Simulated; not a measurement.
# InSb3 (Pm-3m): a series of runs

Runs on InSb3. Level: LDA. Tasks: band structure, single point, equation of state.

Everything below comes from runs of the program. Logs are shortened: lines on timing, memory, paths and dates and some standing lists are left out, and cuts for length are marked.

## 1. The crystal as given

It takes space group Pm-3m (No. 221, cubic). Conventional cell: a = 4.806 Å, b = 4.806 Å, c = 4.806 Å, α = 90.00°, β = 90.00°, γ = 90.00°. Around Sb (site symmetry 4/mmm) lie 8 Sb at 3.40 Å and 4 In at 3.40 Å. In (site symmetry m-3m) has 12 Sb at 3.40 Å as nearest neighbours.

The cell comes from a database or a generator and needn't be the stable form of this composition.

## 2. Band structure, LDA

input.yaml

```yaml
crystal:
  lattice:
    - [4.806367, 0.0, 0.0]
    - [0.0, 4.806367, 0.0]
    - [0.0, 0.0, 4.806367]
  atoms:
    - { symbol: Sb, position: [0.5, 0.5, 0.0] }
    - { symbol: Sb, position: [0.0, 0.5, 0.5] }
    - { symbol: Sb, position: [0.5, 0.0, 0.5] }
    - { symbol: In, position: [0.0, 0.0, 0.0] }
hamiltonian:
  xc: lda
  pseudopotentials: { kind: paw }
kpoints:
  mp_grid: { grid: [6, 6, 6] }
  band_path:
    path:
      - [[0.0, 0.0, 0.0], [0.0, 0.5, 0.0], [0.5, 0.5, 0.0], [0.0, 0.0, 0.0], [0.5, 0.5, 0.5], [0.0, 0.5, 0.0]]
      - [[0.5, 0.5, 0.0], [0.5, 0.5, 0.5]]
    npoints: 14
scf:
  occupations: { method: fermi_dirac, width: 0.05 }
  n_extra_bands: 10
output:
  forces: true
  stress: true
  eigenvalues: true
  fatbands: true
```

Potentials or basis: built-in PAW.

Run with:

```
> dft run input.yaml --threads 2 --pin off --max-ram 5632MiB --backend cpu --events-out ev --progress --plain --runs-dir out
```

What it wrote:

```text
Warning: RAYON_NUM_THREADS=2 ignored (pool sized by the plan → 2); use --threads N
scf.n_extra_bands = 10 over 29 filled bands (N_el = 58.0): the run solves 39 bands
Engine: dft, aarch64-unknown-linux-gnu
Pseudopotentials: kind: paw
Pseudopotential: Sb, paw, valence charge 15, recommended cutoff 420 eV (normal), Sb.paw
Pseudopotential: In, paw, valence charge 13, recommended cutoff 420 eV (normal), In.paw
Functional definition: SPW92
  exchange = slater_x
  correlation = pw_c
Crystal: 4 atoms, lattice volume = 111.033 Å³
Basis set: ecut = 420 eV, 2109 PW (Γ)
Bands: 39, of which v1, the nominal top of the filled ones, is band 29 counted from 1 (28 counted from 0)
Symmetry: 48 space group operations
Space group: Pm-3m (ITA 221), of the structure as read, at distance tolerance 4.8e-5 Å
k-points: 20 of 216
Non-local potential: Sb, projectors of the file, l = 0: 2, l = 1: 2, l = 2: 2, l = 3: 2
Non-local potential: In, projectors of the file, l = 0: 2, l = 1: 2, l = 2: 2, l = 3: 2
PAW form: soft (Blöchl's): semilocal exchange-correlation on the pseudo side does not see the compensation charge
PAW frozen core: Sb, regenerated for the run's functional, and the local potential with it (the file was generated under x = pbe(κ = 0.804, μ = 0.2195149727645171), c = pbe(β = 0.06672455060314922))
PAW frozen core: In, regenerated for the run's functional, and the local potential with it (the file was generated under x = pbe(κ = 0.804, μ = 0.2195149727645171), c = pbe(β = 0.06672455060314922))
PAW one-centre angular grid: Sb, 590 points (default); XC on 64 Gauss nodes
PAW one-centre angular grid: In, 590 points (default); XC on 64 Gauss nodes
Initial density: superposition of atomic densities (neutral atoms: chi_scale 0, normalization atom), corrected by the library's trained network
Initial wavefunctions: pseudopotential atomic-orbital guess
Functional: x = slater, c = lda
SCF iter   1: F=—  HF=-24463.864951 eV  |F-HF|=—  |Δ(HF+E_count)|=         —  Δρ=6.77e-3  dr2=2.99e-2  ethr=1.77e-3  ⟨swp⟩=8.4  Hψ=3654  notcnv=0  defer=19
preconditioner: auto → Kerker (q_TF=auto, 2.448 Å⁻¹)  [metal: Δε(μ)=0.095 eV  Ē_g=12.393 eV  σ=0.050 eV  W_gap=0.40  n_scr=26 (ndim 8)  ℏωp=18.6 eV  f_vac=0.000  D(μ)=2.52/eV (n_scr^D=18)]
SCF iter   2: F=—  HF=-24463.852319 eV  |F-HF|=—  |Δ(HF+E_count)|=   1.26e-2  Δρ=3.82e-3  dr2=9.72e-3  ethr=5.16e-5  ⟨swp⟩=2.0  Hψ=1145  notcnv=0  defer=40
SCF iter   3: F=—  HF=-24463.848972 eV  |F-HF|=—  |Δ(HF+E_count)|=   3.35e-3  Δρ=6.96e-4  dr2=7.77e-4  ethr=1.68e-5  ⟨swp⟩=2.0  Hψ=1138  notcnv=0  defer=40
SCF iter   4: F=—  HF=-24463.848699 eV  |F-HF|=—  |Δ(HF+E_count)|=   2.73e-4  Δρ=2.47e-4  dr2=1.41e-4  ethr=1.34e-6  ⟨swp⟩=2.0  Hψ=1296  notcnv=0  defer=40
SCF iter   5: F=—  HF=-24463.848657 eV  |F-HF|=—  |Δ(HF+E_count)|=   4.21e-5  Δρ=9.85e-5  dr2=2.28e-5  ethr=2.44e-7  ⟨swp⟩=1.3  Hψ=729  notcnv=0  defer=40
SCF iter   6: F=—  HF=-24463.848653 eV  |F-HF|=—  |Δ(HF+E_count)|=   3.75e-6  Δρ=2.11e-5  dr2=6.78e-7  ethr=3.92e-8  ⟨swp⟩=2.0  Hψ=898  notcnv=0  defer=40
SCF iter   7: F=-24463.848653 eV  HF=-24463.848653 eV  |F-HF|=1.75e-8  |Δ(HF+E_count)|=   8.35e-8  Δρ=4.58e-6  dr2=4.25e-8  ethr=1.72e-10  ⟨swp⟩=10.6  Hψ=3810  notcnv=0
SCF 1 converged in 7 iterations: F = -24463.848653 eV  dr2 = 4.25e-8
NSCF: frozen V_eff on 86 k-points
SCF converged after 7 iterations
Free energy (F): -24463.848653 eV
Harris-Foulkes:  -24463.848653 eV  (|F-HF|=1.75e-8)
Internal energy: -24463.826615 eV  (E = F + TS)
E sigma→0 (E₀):  -24463.837634 eV
Entropy (-TS):   -0.022038 eV (-5.510 meV/atom)
Fermi energy:    10.450989 eV
--- Per-component energies (eV) ---
  E_band       = -502.153697
  E_kinetic    = 863.986348
  E_local      = -5525.687603  (includes V_loc(G=0)·N_el)
  E_nonlocal   = 1465.680902
  E_hartree    = 2432.608319
  E_xc         = -627.605738
  E_vxc        = -393.308912  (∫ρ·V_xc dr)
  E_paw        = -17288.637578  (= ΣΔE_a)
  E_vpaw       = -1778.038788  (= ΣTr[D̂ρ^β])
  E_aug_tail   = 0.000019  (compensation charges beyond the density's cutoff)
  E_ewald      = -5786.132290
  E_core_change = 1.961007  (= ΣΔE_core)
  E_smearing   = -0.022038  (= −TS)
  E_closure    = -0.000000  (closes the sum)
  Σ components = -24463.848653   (vs F -24463.848653, Δ=0.00e0)
--- Forces (eV/Å), atoms counted from 1 ---
  atom   1  Sb     0.00000000    -0.00000000     0.00000000
  atom   2  Sb     0.00000000    -0.00000000     0.00000000
  atom   3  Sb     0.00000000    -0.00000000    -0.00000000
  atom   4  In    -0.00000000     0.00000000    -0.00000000
  max |Σ_I F_I| component: 1.51e-28 eV/Å
--- Stress (GPa, compression-positive) ---
       -3.838593      -0.000000       0.000000
        0.000000      -3.838593       0.000000
        0.000000      -0.000000      -3.838593
  P = ⅓ Tr σ = -3.8386 GPa (-38.386 kbar)
--- Band table (eV; the first three rows and the last of 20) ---
  k-point 0: bands = ["-18.7131", "-18.7131", "-18.7131", "-18.7038", "-18.6702", "-18.6702", "-18.6525", "-18.6525", "-18.6525", "-18.6483", "-18.6483", "-18.6165", "-18.6122", "-18.6122", "-18.6122", "-3.9930", "-3.9930", "-3.9764", "-3.9764", "-3.9764", "-1.7648", "2.8495", "2.8495", "6.1879", "6.1879", "6.1879", "6.7410", "10.8615", "10.8615", "10.8615", "12.1330", "12.1330", "12.1330", "15.2516", "15.2516", "15.4608", "15.8010", "15.8010", "15.8010"]
  k-point 1: bands = ["-18.7125", "-18.7066", "-18.7066", "-18.7004", "-18.6700", "-18.6670", "-18.6532", "-18.6527", "-18.6527", "-18.6514", "-18.6482", "-18.6196", "-18.6190", "-18.6190", "-18.6123", "-3.9916", "-3.9891", "-3.9795", "-3.9795", "-3.9764", "-1.5973", "2.2093", "2.8824", "5.8789", "6.3841", "6.3841", "8.0292", "10.3723", "10.4355", "10.4355", "11.3584", "11.9309", "11.9309", "15.4788", "15.9371", "16.1035", "16.2119", "16.2407", "16.2407"]
  k-point 2: bands = ["-18.7112", "-18.6917", "-18.6889", "-18.6889", "-18.6695", "-18.6593", "-18.6587", "-18.6545", "-18.6533", "-18.6533", "-18.6481", "-18.6367", "-18.6367", "-18.6274", "-18.6123", "-3.9888", "-3.9857", "-3.9857", "-3.9814", "-3.9763", "-1.1134", "1.0339", "2.9517", "5.9409", "6.9486", "6.9486", "9.2574", "9.2574", "9.6526", "9.6950", "10.7229", "12.2227", "12.2227", "14.5292", "15.0730", "15.0730", "16.3282", "16.3608", "18.3110"]
  k-point 19: bands = ["-18.6889", "-18.6889", "-18.6889", "-18.6843", "-18.6843", "-18.6843", "-18.6770", "-18.6495", "-18.6495", "-18.6495", "-18.6450", "-18.6450", "-18.6175", "-18.6175", "-18.6175", "-4.0105", "-4.0105", "-4.0105", "-3.9600", "-3.9600", "1.3761", "1.3761", "1.3761", "4.8737", "5.5006", "5.5006", "5.5006", "5.5615", "13.8738", "13.8738", "13.9353", "13.9353", "13.9353", "16.7113", "16.7113", "16.7113", "19.0018", "19.0018", "19.0018"]
```

bands.tsv:

```text
[... 102 lines left out ...]
4.941766	-29.139900	-29.139900	-29.139900	-29.135293	-29.135293	-29.135293	-29.128005	-29.100533	-29.100533	-29.100533	-29.095982	-29.095982	-29.068488	-29.068488	-29.068488	-14.461511	-14.461511	-14.461511	-14.410987	-14.410987	-9.074859	-9.074859	-9.074859	-5.577273	-4.950414	-4.950414	-4.950414	-4.889457	3.422808	3.422808	3.484323	3.484323	3.484323	6.260282	6.260282	6.260282	8.550773	8.550773	8.550773
```

Run time: 11 s. Hardware: 2 threads of Arm Neoverse V2, shared host; peak memory 0.43 GiB.

Results:

- Free energy: -24463.8487 eV
- Pressure: -3.8 GPa
- Band gap on the k mesh: none (metal or under the smearing width)

Levels at the corners of the path, in eV from the Fermi level:
```
point  band 25  band 26  band 27  band 28  band 29  band 30  band 31  band 32  band 33  band 34
    Γ    -4.26    -4.26    -3.71     0.41     0.41     0.41     1.68     1.68     1.68     4.80
    X    -2.88    -2.88    -2.09    -2.09    -1.09    -0.83     1.88     2.12     2.12     2.34
    M    -2.49    -1.67    -1.67    -1.33    -1.10    -1.10    -0.55     1.04     3.20     3.39
    Γ    -4.26    -4.26    -3.71     0.41     0.41     0.41     1.68     1.68     1.68     4.80
    R    -4.95    -4.95    -4.95    -4.89     3.42     3.42     3.48     3.48     3.48     6.26
    X    -2.88    -2.88    -2.09    -2.09    -1.09    -0.83     1.88     2.12     2.12     2.34
    M    -2.49    -1.67    -1.67    -1.33    -1.10    -1.10    -0.55     1.04     3.20     3.39
    R    -4.95    -4.95    -4.95    -4.89     3.42     3.42     3.48     3.48     3.48     6.26
```

Caveat: spin-orbit coupling is left out, which moves the levels of the heavy elements; the PAW data sets come from PBE, with cores solved anew for the run's functional, which leaves a small shift of forces and pressure.

## 3. Single point, LDA, 26.09 Å³/atom (volume scaled by 0.94)

input.yaml

```yaml
crystal:
  lattice:
    - [4.7082503466, 0.0, 0.0]
    - [0.0, 4.7082503466, 0.0]
    - [0.0, 0.0, 4.7082503466]
  atoms:
    - { symbol: Sb, position: [0.5, 0.5, 0.0] }
    - { symbol: Sb, position: [0.0, 0.5, 0.5] }
    - { symbol: Sb, position: [0.5, 0.0, 0.5] }
    - { symbol: In, position: [0.0, 0.0, 0.0] }
hamiltonian:
  xc: lda
  pseudopotentials: { kind: paw }
kpoints:
  mp_grid: { grid: [6, 6, 6] }
scf:
  occupations: { method: fermi_dirac, width: 0.05 }
output:
  forces: true
  stress: true
  eigenvalues: true
```

Potentials or basis: built-in PAW.

Run with:

```
> dft run input.yaml --threads 2 --pin off --max-ram 5632MiB --backend cpu --events-out ev --progress --plain --runs-dir out
```

What it wrote:

```text
Warning: RAYON_NUM_THREADS=2 ignored (pool sized by the plan → 2); use --threads N
[... 6 set-up lines as earlier in the session ...]
[... 58 lines left out ...]
       -0.000000      -0.649687       0.000000
        0.000000      -0.000000      -0.649687
  P = ⅓ Tr σ = -0.6497 GPa (-6.497 kbar)
--- Band table (eV; the first three rows and the last of 20) ---
  k-point 0: bands = ["-17.7906", "-17.7906", "-17.7906", "-17.7767", "-17.7415", "-17.7415", "-17.7181", "-17.7181", "-17.7181", "-17.7059", "-17.7059", "-17.6736", "-17.6639", "-17.6639", "-17.6639", "-3.0924", "-3.0924", "-3.0696", "-3.0696", "-3.0696", "-1.2567", "3.8735", "3.8735", "6.8467", "6.8467", "6.8467", "7.7044", "11.8505", "11.8505", "11.8505", "13.1639", "13.1639", "13.1639", "16.3165", "16.3165"]
  k-point 1: bands = ["-17.7897", "-17.7825", "-17.7825", "-17.7724", "-17.7412", "-17.7374", "-17.7190", "-17.7182", "-17.7182", "-17.7097", "-17.7058", "-17.6775", "-17.6723", "-17.6723", "-17.6639", "-3.0906", "-3.0875", "-3.0739", "-3.0739", "-3.0696", "-1.0775", "3.0912", "3.9119", "6.7319", "7.0563", "7.0563", "8.9795", "11.3120", "11.3799", "11.3799", "12.3132", "12.9511", "12.9511", "16.5745", "16.9331"]
  k-point 2: bands = ["-17.7879", "-17.7613", "-17.7605", "-17.7605", "-17.7405", "-17.7270", "-17.7208", "-17.7199", "-17.7188", "-17.7188", "-17.7056", "-17.6947", "-17.6947", "-17.6874", "-17.6639", "-3.0869", "-3.0823", "-3.0823", "-3.0780", "-3.0695", "-0.5574", "1.7583", "3.9933", "6.8996", "7.6598", "7.6598", "10.1067", "10.1067", "10.5279", "10.6931", "11.6924", "13.2921", "13.2921", "15.8762", "16.2674"]
  k-point 19: bands = ["-17.7591", "-17.7591", "-17.7591", "-17.7562", "-17.7562", "-17.7562", "-17.7499", "-17.7091", "-17.7091", "-17.7091", "-17.7086", "-17.7086", "-17.6726", "-17.6726", "-17.6726", "-3.1160", "-3.1160", "-3.1160", "-3.0492", "-3.0492", "2.2325", "2.2325", "2.2325", "5.4481", "6.1038", "6.1038", "6.1038", "6.3806", "15.1327", "15.1327", "15.2056", "15.2056", "15.2056", "18.0110", "18.0110"]
```

Wall time 2 s (2 threads of Arm Neoverse V2, shared host); peak memory 0.38 GiB.

What came out:

```
Free energy            : -24463.9462 eV
Pressure               : -0.6 GPa
Band gap on the k mesh : none (metal or under the smearing width)
```

Caveat: the PAW data sets come from PBE, with cores solved anew for the run's functional, which leaves a small shift of forces and pressure.

## 4. Single point, LDA, 26.65 Å³/atom (volume scaled by 0.96)

input.yaml: that of step 3 with these lines changed.

```diff
@@ -2,5 +2,5 @@
   lattice:
-    - [4.7082503466, 0.0, 0.0]
-    - [0.0, 4.7082503466, 0.0]
-    - [0.0, 0.0, 4.7082503466]
+    - [4.7414081316, 0.0, 0.0]
+    - [0.0, 4.7414081316, 0.0]
+    - [0.0, 0.0, 4.7414081316]
   atoms:
@@ -21 +21,5 @@
   eigenvalues: true
+  write_density: true
+  write_potential: true
+  elf: true
+  volumetric_format: npy
```

Run with:

```
> dft run input.yaml --threads 2 --pin off --max-ram 5632MiB --backend cpu --events-out ev --progress --plain --runs-dir out
```

It took 2.8 s on 2 threads of Arm Neoverse V2, shared host; peak memory 0.38 GiB.

The run converged. Its results:

- Free energy: -24463.9287 eV
- Pressure: -1.9 GPa
- Band gap on the k mesh: none (metal or under the smearing width)

Caveat: the PAW data sets come from PBE, with cores solved anew for the run's functional, which leaves a small shift of forces and pressure.

## 5. Single point, LDA, 27.20 Å³/atom (volume scaled by 0.98)

input.yaml: that of step 4 with these lines changed.

```diff
@@ -2,5 +2,5 @@
   lattice:
-    - [4.7414081316, 0.0, 0.0]
-    - [0.0, 4.7414081316, 0.0]
-    - [0.0, 0.0, 4.7414081316]
+    - [4.7741085314, 0.0, 0.0]
+    - [0.0, 4.7741085314, 0.0]
+    - [0.0, 0.0, 4.7741085314]
   atoms:
@@ -21,5 +21 @@
   eigenvalues: true
-  write_density: true
-  write_potential: true
-  elf: true
-  volumetric_format: npy
```

Run with:

```
> dft run input.yaml --threads 2 --pin off --max-ram 5632MiB --backend cpu --events-out ev --progress --plain --runs-dir out
```

Run time: 2.1 s. Hardware: 2 threads of Arm Neoverse V2, shared host; peak memory 0.38 GiB.

Results (log left out):

```yaml
Free_energy: -24463.8956 eV
Pressure: -2.9 GPa
Band_gap_on_the_k_mesh: none (metal or under the smearing width)
```

Caveat: the PAW data sets come from PBE, with cores solved anew for the run's functional, which leaves a small shift of forces and pressure.

## 6. Single point, LDA, 27.76 Å³/atom

input.yaml: that of step 5 with these lines changed.

```diff
@@ -2,5 +2,5 @@
   lattice:
-    - [4.7741085314, 0.0, 0.0]
-    - [0.0, 4.7741085314, 0.0]
-    - [0.0, 0.0, 4.7741085314]
+    - [4.806367, 0.0, 0.0]
+    - [0.0, 4.806367, 0.0]
+    - [0.0, 0.0, 4.806367]
   atoms:
```

Potentials or basis: built-in PAW.

Run with:

```
> dft run input.yaml --threads 2 --pin off --max-ram 5632MiB --backend cpu --events-out ev --progress --plain --runs-dir out
```

It took 2.4 s on 2 threads of Arm Neoverse V2, shared host; peak memory 0.38 GiB.

It converged, with:

- Free energy: -24463.8487 eV
- Pressure: -3.8 GPa
- Band gap on the k mesh: none (metal or under the smearing width)

Caveat: the PAW data sets come from PBE, with cores solved anew for the run's functional, which leaves a small shift of forces and pressure.

## 7. Single point, LDA, 28.31 Å³/atom (volume scaled by 1.02)

input.yaml: that of step 6 with these lines changed.

```diff
@@ -2,5 +2,5 @@
   lattice:
-    - [4.806367, 0.0, 0.0]
-    - [0.0, 4.806367, 0.0]
-    - [0.0, 0.0, 4.806367]
+    - [4.8381981727, 0.0, 0.0]
+    - [0.0, 4.8381981727, 0.0]
+    - [0.0, 0.0, 4.8381981727]
   atoms:
```

Run with:

```
> dft run input.yaml --threads 2 --pin off --max-ram 5632MiB --backend cpu --events-out ev --progress --plain --runs-dir out
```

Wall time 2.3 s (2 threads of Arm Neoverse V2, shared host); peak memory 0.39 GiB.

The run converged. Its results:

```yaml
Free_energy: -24463.7897 eV
Pressure: -4.6 GPa
Band_gap_on_the_k_mesh: none (metal or under the smearing width)
```

Caveat: the PAW data sets come from PBE, with cores solved anew for the run's functional, which leaves a small shift of forces and pressure.

## 8. Single point, LDA, 28.87 Å³/atom (volume scaled by 1.04)

input.yaml: that of step 7 with these lines changed.

```diff
@@ -2,5 +2,5 @@
   lattice:
-    - [4.8381981727, 0.0, 0.0]
-    - [0.0, 4.8381981727, 0.0]
-    - [0.0, 0.0, 4.8381981727]
+    - [4.8696159243, 0.0, 0.0]
+    - [0.0, 4.8696159243, 0.0]
+    - [0.0, 0.0, 4.8696159243]
   atoms:
```

Run with:

```
> dft run input.yaml --threads 2 --pin off --max-ram 5632MiB --backend cpu --events-out ev --progress --plain --runs-dir out
```

Run time: 2.5 s. Hardware: 2 threads of Arm Neoverse V2, shared host; peak memory 0.39 GiB.

The run converged. Its results:

```
Free energy            : -24463.7205 eV
Pressure               : -5.3 GPa
Band gap on the k mesh : none (metal or under the smearing width)
```

Caveat: the PAW data sets come from PBE, with cores solved anew for the run's functional, which leaves a small shift of forces and pressure.

## 9. Single point, LDA, 29.42 Å³/atom (volume scaled by 1.06)

input.yaml: that of step 8 with these lines changed.

```diff
@@ -2,5 +2,5 @@
   lattice:
-    - [4.8696159243, 0.0, 0.0]
-    - [0.0, 4.8696159243, 0.0]
-    - [0.0, 0.0, 4.8696159243]
+    - [4.9006334225, 0.0, 0.0]
+    - [0.0, 4.9006334225, 0.0]
+    - [0.0, 0.0, 4.9006334225]
   atoms:
```

Potentials or basis: built-in PAW.

Run with:

```
> dft run input.yaml --threads 2 --pin off --max-ram 5632MiB --backend cpu --events-out ev --progress --plain --runs-dir out
```

Run time: 2.5 s. Hardware: 2 threads of Arm Neoverse V2, shared host; peak memory 0.39 GiB.

Results (log left out):

```
Free energy            : -24463.6422 eV
Pressure               : -5.9 GPa
Band gap on the k mesh : none (metal or under the smearing width)
```

Caveat: the PAW data sets come from PBE, with cores solved anew for the run's functional, which leaves a small shift of forces and pressure.

## 10. Equation of state, LDA

This step only gathers the single runs of the series.

Results:

```
Equilibrium volume : 25.83 Å³/atom (rough: see the caveat)
Bulk modulus       : 65 GPa (rough)
```

Energy against volume, from the lowest point:
```
volume (Å³/atom)  energy (meV/atom)
          26.093               0.00
          26.648               4.38
          27.203              12.67
          27.758              24.39
          28.313              39.12
          28.868              56.44
          29.424              76.00
```

Caveat: the minimum lies near or beyond the end of the volumes run. Spin-orbit coupling is left out, which matters for the levels of Sb.
